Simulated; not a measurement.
# Al16TeO23: the cost of one run

Method: DFT PBEsol, scalar-relativistic, plane waves, PAW.

3 further runs of the same task are left out: 3 set aside as unsound or not needed. Runs told in other sessions of the task aren't counted.

## Step 1: The starting structure

The cell holds 40 atoms (Al16O23Te): a = 7.015 Å, b = 7.015 Å, c = 7.015 Å, α = 85.77°, β = 85.77°, γ = 85.77°.

The coordinates of this cell stand in the input of its own run.

The host was relaxed before at PBEsol: a = 4.774 Å, b = 4.774 Å, c = 13.015 Å, α = 90.00°, β = 90.00°, γ = 120.00° (conventional cell), 8.562 Å³/atom.

Places, in fractions of the supercell: Te in place of O at (0.403, 0.597, 0.750). The start keeps the symmetry of the ideal site.

Earlier runs gave the host's free energy in this supercell, -21915.395 eV, the gap of its unit cell over the zone, 6.03 eV.

## Step 2: Charge 0, atoms relaxed

input.yaml

```yaml
crystal:
  lattice:
    - [-4.7738611996, -2.7561900487, 4.3382850848]
    - [4.7738611996, -2.7561900487, 4.3382850848]
    - [0.0, 5.5123800973, 4.3382850848]
  atoms:
    - { symbol: Al, position: [0.1479209713, 0.1479209713, 0.1479209713] }
    - { symbol: Al, position: [0.6479209713, 0.6479209713, 0.1479209713] }
    - { symbol: Al, position: [0.6479209713, 0.1479209713, 0.6479209713] }
    - { symbol: Al, position: [0.1479209713, 0.6479209713, 0.6479209713] }
    - { symbol: Al, position: [0.3520790287, 0.3520790287, 0.3520790287] }
    - { symbol: Al, position: [0.8520790287, 0.8520790287, 0.3520790287] }
    - { symbol: Al, position: [0.8520790287, 0.3520790287, 0.8520790287] }
    - { symbol: Al, position: [0.3520790287, 0.8520790287, 0.8520790287] }
    - { symbol: Al, position: [0.6479209713, 0.6479209713, 0.6479209713] }
    - { symbol: Al, position: [0.1479209713, 0.1479209713, 0.6479209713] }
    - { symbol: Al, position: [0.1479209713, 0.6479209713, 0.1479209713] }
    - { symbol: Al, position: [0.6479209713, 0.1479209713, 0.1479209713] }
    - { symbol: Al, position: [0.8520790287, 0.8520790287, 0.8520790287] }
    - { symbol: Al, position: [0.3520790287, 0.3520790287, 0.8520790287] }
    - { symbol: Al, position: [0.3520790287, 0.8520790287, 0.3520790287] }
    - { symbol: Al, position: [0.8520790287, 0.3520790287, 0.3520790287] }
    - { symbol: Te, position: [0.4029299275, 0.5970700725, 0.75] }
    - { symbol: O, position: [0.9029299275, 0.0970700725, 0.75] }
    - { symbol: O, position: [0.9029299275, 0.5970700725, 0.25] }
    - { symbol: O, position: [0.4029299275, 0.0970700725, 0.25] }
    - { symbol: O, position: [0.4029299275, 0.25, 0.5970700725] }
    - { symbol: O, position: [0.9029299275, 0.75, 0.5970700725] }
    - { symbol: O, position: [0.9029299275, 0.25, 0.0970700725] }
    - { symbol: O, position: [0.4029299275, 0.75, 0.0970700725] }
    - { symbol: O, position: [0.5970700725, 0.75, 0.4029299275] }
    - { symbol: O, position: [0.0970700725, 0.25, 0.4029299275] }
    - { symbol: O, position: [0.0970700725, 0.75, 0.9029299275] }
    - { symbol: O, position: [0.5970700725, 0.25, 0.9029299275] }
    - { symbol: O, position: [0.75, 0.4029299275, 0.5970700725] }
    - { symbol: O, position: [0.25, 0.9029299275, 0.5970700725] }
    - { symbol: O, position: [0.25, 0.4029299275, 0.0970700725] }
    - { symbol: O, position: [0.75, 0.9029299275, 0.0970700725] }
    - { symbol: O, position: [0.25, 0.5970700725, 0.4029299275] }
    - { symbol: O, position: [0.75, 0.0970700725, 0.4029299275] }
    - { symbol: O, position: [0.75, 0.5970700725, 0.9029299275] }
    - { symbol: O, position: [0.25, 0.0970700725, 0.9029299275] }
    - { symbol: O, position: [0.5970700725, 0.4029299275, 0.25] }
    - { symbol: O, position: [0.0970700725, 0.9029299275, 0.25] }
    - { symbol: O, position: [0.0970700725, 0.4029299275, 0.75] }
    - { symbol: O, position: [0.5970700725, 0.9029299275, 0.75] }
  host:
    lattice:
      - [2.3869305998, 1.3780950243, 4.3382850848]
      - [-2.3869305998, 1.3780950243, 4.3382850848]
      - [0.0, -2.7561900487, 4.3382850848]
    atoms:
      - { symbol: Al, position: [0.1479209713, 0.1479209713, 0.1479209713] }
      - { symbol: Al, position: [0.3520790287, 0.3520790287, 0.3520790287] }
      - { symbol: Al, position: [0.6479209713, 0.6479209713, 0.6479209713] }
      - { symbol: Al, position: [0.8520790287, 0.8520790287, 0.8520790287] }
      - { symbol: O, position: [0.944140145, 0.555859855, 0.25] }
      - { symbol: O, position: [0.444140145, 0.75, 0.055859855] }
      - { symbol: O, position: [0.555859855, 0.25, 0.944140145] }
      - { symbol: O, position: [0.25, 0.944140145, 0.555859855] }
      - { symbol: O, position: [0.75, 0.055859855, 0.444140145] }
      - { symbol: O, position: [0.055859855, 0.444140145, 0.75] }
basis:
  ecutwfc: 420
  xc_grid: 2
kpoints:
  mp_grid: { grid: [2, 2, 2], shift: [0.5, 0.5, 0.5] }
hamiltonian:
  xc: pbesol
scf:
  occupations: { method: gaussian, width: 0.02 }
output:
  forces: true
  stress: false
  eigenvalues: true
  charged_corrections: { defect_position: [0.40292993, 0.59707007, 0.75] }
  write_density: true
  write_potential: true
  elf: true
  volumetric_format: npy
relax:
  adjacent_minimum: "off"
  f_tol: 0.03
  max_steps: 40
```

On the command line:

```sh
> dft run input.yaml --threads 8 --pin off --max-ram 16384MiB --backend cpu --events-out ev --progress --plain --runs-dir out
```

**Question.** How long does this run take on 8 threads of Arm Neoverse V1, shared host, and how much memory does it need?

About 32 s, with a peak of 1 GiB.
